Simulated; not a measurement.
Geometry optimisation, DFT PBE, scalar-relativistic, plane waves, PAW.

Input file:

```yaml
crystal:
  lattice:
    - [0.0, 4.081, 4.081]
    - [4.081, 0.0, 4.081]
    - [4.081, 4.081, 0.0]
  atoms:
    - { symbol: Mg, position: [0.0, 0.0, 0.0] }
    - { symbol: O, position: [0.25, 0.25, 0.25] }
    - { symbol: Mg, position: [0.0, 0.0, 0.5] }
    - { symbol: O, position: [0.25, 0.25, 0.75] }
    - { symbol: Mg, position: [0.0, 0.5, 0.0] }
    - { symbol: O, position: [0.25, 0.75, 0.25] }
    - { symbol: Mg, position: [0.0, 0.5, 0.5] }
    - { symbol: O, position: [0.25, 0.75, 0.75] }
    - { symbol: Mg, position: [0.5, 0.0, 0.0] }
    - { symbol: O, position: [0.75, 0.25, 0.25] }
    - { symbol: Mg, position: [0.5, 0.0, 0.5] }
    - { symbol: O, position: [0.75, 0.25, 0.75] }
    - { symbol: Mg, position: [0.5, 0.5, 0.0] }
    - { symbol: O, position: [0.75, 0.75, 0.25] }
    - { symbol: Mg, position: [0.5, 0.5, 0.5] }
    - { symbol: O, position: [0.75, 0.75, 0.75] }
    - { symbol: B, position: [0.6373509, 0.1257975, 0.6238079], spin: 1.0 }
magnetization:
  spin_polarized: true
basis:
  ecutwfc: 420.0
kpoints:
  mp_grid: { grid: [2, 2, 2] }
hamiltonian:
  xc: pbe
  pseudopotentials: { kind: paw, paw: { folder: soft_1 } }
scf:
  occupations: { method: gaussian, width: 0.02 }
  lower_state_search: "off"
relax:
  f_tol: 0.03
  max_steps: 60
  adjacent_minimum: "off"
```

Run as:

```bash
$ dft run input.yaml --threads 2 --pin off --max-ram 5120MiB --backend cpu --events-out ev --progress --plain --runs-dir out
```

Problem. Where does it end, and by what steps?

Solution. It converged. Limits of this set-up: coarse k mesh, a small cell, in which the defect meets its images. After 13 steps the energy has fallen by 6.088 eV; B17 moved furthest, 0.69 Å.

```
step  energy less start (eV)  largest force component (eV/Å)  accepted
   0                  0.0000                           5.505       yes
   1                 -2.1140                           3.448       yes
   2                 -4.2759                           2.472       yes
   3                 -4.7876                           1.460       yes
   4                 -5.1503                           0.859       yes
   5                 -5.6283                           0.743       yes
   6                 -5.7286                           1.053       yes
   7                 -5.8739                           0.728       yes
   8                 -5.9529                           0.862       yes
   9                 -6.0661                           0.304       yes
  10                 -6.0804                           0.309       yes
  11                 -6.0821                           0.193       yes
  12                 -6.0877                           0.051       yes
  13                 -6.0884                           0.015       yes
```

```xyz
17
Lattice="0.0000 4.0810 4.0810 4.0810 0.0000 4.0810 4.0810 4.0810 0.0000" Properties=species:S:1:pos:R:3
Mg 0.067 -0.071 -0.068
O 2.003 2.078 2.142
Mg 1.645 2.437 0.397
O 4.151 4.011 1.883
Mg 2.098 0.001 1.972
O 4.024 1.956 4.016
Mg 4.080 1.984 1.970
O 6.205 4.142 4.018
Mg -0.174 1.997 2.035
O 2.298 3.955 4.075
Mg 2.085 4.260 2.038
O 4.220 5.862 4.075
Mg 2.086 2.000 3.994
O 4.167 3.996 6.086
Mg 4.234 3.927 3.892
O 5.997 6.247 5.816
B 2.843 5.337 3.744
```

Run time: 82 s on 2 threads of Arm Neoverse V1, with other jobs on the host, peak memory 0.5 GiB.
